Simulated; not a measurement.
# Se (Im-3m): the volume at zero pressure

Aim: the volume at which the pressure of Se (Im-3m) vanishes. Whether the element takes this structure at low temperature is a separate question.

Program: an electronic-structure code. Level of theory: DFT PBEsol, scalar-relativistic, plane waves, PAW. These are calculated values, not measurements.

### 1 The system as given

The structure is cubic, space group Im-3m (No. 229). Conventional cell: a = 3.407 Å, b = 3.407 Å, c = 3.407 Å, α = 90.00°, β = 90.00°, γ = 90.00°. Se (site symmetry m-3m) is surrounded by 8 Se at 2.95 Å.

As a file:

```cif
data_structure
_symmetry_space_group_name_H-M 'Im-3m'
_symmetry_Int_Tables_number 229
_cell_length_a 3.4069
_cell_length_b 3.4069
_cell_length_c 3.4069
_cell_angle_alpha 90.000
_cell_angle_beta 90.000
_cell_angle_gamma 90.000
_cell_volume 39.54
loop_
_atom_site_label
_atom_site_type_symbol
_atom_site_symmetry_multiplicity
_atom_site_Wyckoff_symbol
_atom_site_fract_x
_atom_site_fract_y
_atom_site_fract_z
_atom_site_occupancy
Se1 Se 2 a 0.00000 0.00000 0.00000 1
```

### 2 First run, at the start cell

input.yaml reads:

```yaml
crystal:
  lattice:
    - [-1.7034486149, 1.7034486149, 1.7034486149]
    - [1.7034486149, -1.7034486149, 1.7034486149]
    - [1.7034486149, 1.7034486149, -1.7034486149]
  atoms:
    - { symbol: Se, position: [0.0, 0.0, 0.0] }
basis:
  ecutwfc: 420
  ecutrho_ratio: 4
kpoints:
  mp_grid: { grid: [18, 18, 18] }
hamiltonian:
  xc: pbesol
scf:
  occupations: { method: gaussian, width: 0.05 }
output:
  forces: true
  stress: true
  eigenvalues: true
```

The run is started by

```console
$ dft run input.yaml --threads 1 --pin off --max-ram 2560MiB --backend cpu --events-out ev --progress --plain --runs-dir out
```

Standard output (excerpt; [...] marks lines left out):

```text
Warning: RAYON_NUM_THREADS=1 ignored (pool sized by the plan → 1); use --threads N
[...]
Pseudopotentials: kind: paw
Pseudopotential: Se, paw, valence charge 16, recommended cutoff 420 eV (normal), Se.paw
Functional definition: PBEsol
[...]
Crystal: 1 atoms, lattice volume = 19.772 Å³
Basis set: ecut = 420 eV, 381 PW (Γ), exchange–correlation on 40×40×40 points (8 copies of the dense FFT grid, shifted against one another)
Bands: 12, of which v1, the nominal top of the filled ones, is band 8 counted from 1 (7 counted from 0)
Symmetry: 48 space group operations
Space group: Im-3m (ITA 229), of the structure as read, at distance tolerance 2.7e-5 Å
k-points: 195 of 5832
[...]
SCF iter   1: F=—  HF=-5423.747011 eV  |F-HF|=—  |Δ(HF+E_count)|=         —  Δρ=1.82e-3  dr2=3.97e-4  ethr=1.77e-3  ⟨swp⟩=5.3  Hψ=13950  notcnv=0
[...]
SCF iter   6: F=-5423.746821 eV  HF=-5423.746821 eV  |F-HF|=1.52e-9  |Δ(HF+E_count)|=   4.97e-8  Δρ=4.96e-6  dr2=2.23e-9  ethr=4.51e-10  ⟨swp⟩=5.1  Hψ=9723  notcnv=0
[...]
SCF converged after 6 iterations
Free energy (F): -5423.746821 eV
[...]
E sigma→0 (E₀):  -5423.746468 eV
Entropy (-TS):   -0.000706 eV (-0.706 meV/atom)
Fermi energy:    11.589687 eV
[...]
--- Forces (eV/Å), atoms counted from 1 ---
  atom   1  Se    -0.00000000     0.00000000    -0.00000000
[...]
--- Stress (GPa, compression-positive) ---
       -2.284374      -0.000000       0.000000
        0.000000      -2.284374      -0.000000
        0.000000       0.000000      -2.284374
  P = ⅓ Tr σ = -2.2844 GPa (-22.844 kbar)
--- Band table (eV; the first three rows and the last of 195) ---
  k-point 0: bands = ["-36.9448", "-36.9448", "-36.9448", "-36.9360", "-36.9360", "-4.8431", "14.6583", "14.6583", "14.6583", "22.9269", "24.1063", "24.1063"]
[...]
```

Wall time 2.9 s (1 thread of Arm Neoverse V1, shared host); peak memory 0.31 GiB.

Read off: volume 19.772 Å³/atom, pressure -2.28 GPa, no gap.

### 3 A new volume, run 2

Changes to input.yaml since step 2:

```diff
@@ -2,5 +2,5 @@
   lattice:
-    - [-1.7034486149, 1.7034486149, 1.7034486149]
-    - [1.7034486149, -1.7034486149, 1.7034486149]
-    - [1.7034486149, 1.7034486149, -1.7034486149]
+    - [-1.6947569802, 1.6947569802, 1.6947569802]
+    - [1.6947569802, -1.6947569802, 1.6947569802]
+    - [1.6947569802, 1.6947569802, -1.6947569802]
   atoms:
```

The run is started by

```console
$ dft run input.yaml --threads 1 --pin off --max-ram 2560MiB --backend cpu --events-out ev --progress --plain --runs-dir out
```

Standard output (excerpt; [...] marks lines left out):

```text
Warning: RAYON_NUM_THREADS=1 ignored (pool sized by the plan → 1); use --threads N
[...]
Pseudopotentials: kind: paw
Pseudopotential: Se, paw, valence charge 16, recommended cutoff 420 eV (normal), Se.paw
Functional definition: PBEsol
[...]
Crystal: 1 atoms, lattice volume = 19.471 Å³
Basis set: ecut = 420 eV, 381 PW (Γ), exchange–correlation on 40×40×40 points (8 copies of the dense FFT grid, shifted against one another)
Bands: 12, of which v1, the nominal top of the filled ones, is band 8 counted from 1 (7 counted from 0)
Symmetry: 48 space group operations
Space group: Im-3m (ITA 229), of the structure as read, at distance tolerance 2.7e-5 Å
k-points: 195 of 5832
[...]
SCF iter   1: F=—  HF=-5423.750216 eV  |F-HF|=—  |Δ(HF+E_count)|=         —  Δρ=1.87e-3  dr2=4.06e-4  ethr=1.77e-3  ⟨swp⟩=5.3  Hψ=13906  notcnv=0
[...]
SCF iter   6: F=-5423.750019 eV  HF=-5423.750019 eV  |F-HF|=3.54e-9  |Δ(HF+E_count)|=   6.35e-8  Δρ=5.63e-6  dr2=3.09e-9  ethr=5.80e-10  ⟨swp⟩=4.9  Hψ=9282  notcnv=0
[...]
SCF converged after 6 iterations
Free energy (F): -5423.750019 eV
[...]
E sigma→0 (E₀):  -5423.749701 eV
Entropy (-TS):   -0.000636 eV (-0.636 meV/atom)
Fermi energy:    11.873439 eV
[...]
--- Forces (eV/Å), atoms counted from 1 ---
  atom   1  Se     0.00000000     0.00000000    -0.00000000
[...]
--- Stress (GPa, compression-positive) ---
       -1.098887      -0.000000       0.000000
       -0.000000      -1.098887      -0.000000
        0.000000      -0.000000      -1.098887
  P = ⅓ Tr σ = -1.0989 GPa (-10.989 kbar)
--- Band table (eV; the first three rows and the last of 195) ---
  k-point 0: bands = ["-36.6837", "-36.6837", "-36.6837", "-36.6741", "-36.6741", "-4.7032", "15.0230", "15.0230", "15.0230", "23.4261", "24.4285", "24.4285"]
[...]
```

It took 2.9 s on 1 thread of Arm Neoverse V1, shared host; peak memory 0.31 GiB.

Result: volume 19.471 Å³/atom, pressure -1.10 GPa, no gap.

### 4 Next volume, run 3

Changes to input.yaml since step 3:

```diff
@@ -2,5 +2,5 @@
   lattice:
-    - [-1.6947569802, 1.6947569802, 1.6947569802]
-    - [1.6947569802, -1.6947569802, 1.6947569802]
-    - [1.6947569802, 1.6947569802, -1.6947569802]
+    - [-1.6872394648, 1.6872394648, 1.6872394648]
+    - [1.6872394648, -1.6872394648, 1.6872394648]
+    - [1.6872394648, 1.6872394648, -1.6872394648]
   atoms:
```

The run is started by

```console
$ dft run input.yaml --threads 1 --pin off --max-ram 2560MiB --backend cpu --events-out ev --progress --plain --runs-dir out
```

Standard output (excerpt; [...] marks lines left out):

```text
Warning: RAYON_NUM_THREADS=1 ignored (pool sized by the plan → 1); use --threads N
[...]
Pseudopotentials: kind: paw
Pseudopotential: Se, paw, valence charge 16, recommended cutoff 420 eV (normal), Se.paw
Functional definition: PBEsol
[...]
Crystal: 1 atoms, lattice volume = 19.213 Å³
Basis set: ecut = 420 eV, 369 PW (Γ), exchange–correlation on 40×40×40 points (8 copies of the dense FFT grid, shifted against one another)
Bands: 12, of which v1, the nominal top of the filled ones, is band 8 counted from 1 (7 counted from 0)
Symmetry: 48 space group operations
Space group: Im-3m (ITA 229), of the structure as read, at distance tolerance 2.7e-5 Å
k-points: 195 of 5832
[...]
SCF iter   1: F=—  HF=-5423.751095 eV  |F-HF|=—  |Δ(HF+E_count)|=         —  Δρ=1.91e-3  dr2=4.16e-4  ethr=1.77e-3  ⟨swp⟩=5.3  Hψ=13860  notcnv=0
[...]
SCF iter   6: F=-5423.750895 eV  HF=-5423.750895 eV  |F-HF|=2.39e-9  |Δ(HF+E_count)|=   5.48e-8  Δρ=5.37e-6  dr2=2.73e-9  ethr=5.53e-10  ⟨swp⟩=4.7  Hψ=8735  notcnv=0
[...]
SCF converged after 6 iterations
Free energy (F): -5423.750895 eV
[...]
E sigma→0 (E₀):  -5423.750601 eV
Entropy (-TS):   -0.000587 eV (-0.587 meV/atom)
Fermi energy:    12.120420 eV
[...]
--- Forces (eV/Å), atoms counted from 1 ---
  atom   1  Se    -0.00000000     0.00000000     0.00000000
[...]
--- Stress (GPa, compression-positive) ---
        0.028072      -0.000000      -0.000000
       -0.000000       0.028072      -0.000000
        0.000000      -0.000000       0.028072
  P = ⅓ Tr σ = 0.0281 GPa (0.281 kbar)
--- Band table (eV; the first three rows and the last of 195) ---
  k-point 0: bands = ["-36.4532", "-36.4532", "-36.4532", "-36.4431", "-36.4431", "-4.5805", "15.3446", "15.3446", "15.3446", "23.8672", "24.7125", "24.7125"]
[...]
```

Run time: 2.5 s. Hardware: 1 thread of Arm Neoverse V1, shared host; peak memory 0.31 GiB.

In short: volume 19.213 Å³/atom, pressure 0.03 GPa, no gap.

### 5 The runs together

| run | functional | volume (Å³/atom) | pressure (GPa) | energy from the first of its functional (meV/atom) | k mesh |
| --- | --- | --- | --- | --- | --- |
| 1 | PBEsol | 19.772 | -2.28 | 0.0 | 18×18×18 |
| 2 | PBEsol | 19.471 | -1.10 | -3.2 | 18×18×18 |
| 3 | PBEsol | 19.213 | 0.03 | -4.1 | 18×18×18 |

### 6 What came out

```
         quantity                                                                      value
           volume                                                             19.213 Å³/atom
         pressure                                                                   0.03 GPa
conventional cell  a = 3.374 Å, b = 3.374 Å, c = 3.374 Å, α = 90.00°, β = 90.00°, γ = 90.00°
  gap on the mesh                                                               none (metal)
```

**Reading.** The volume went from 19.77 to 19.21 Å³/atom (-2.8 %), where 0.03 GPa is left.
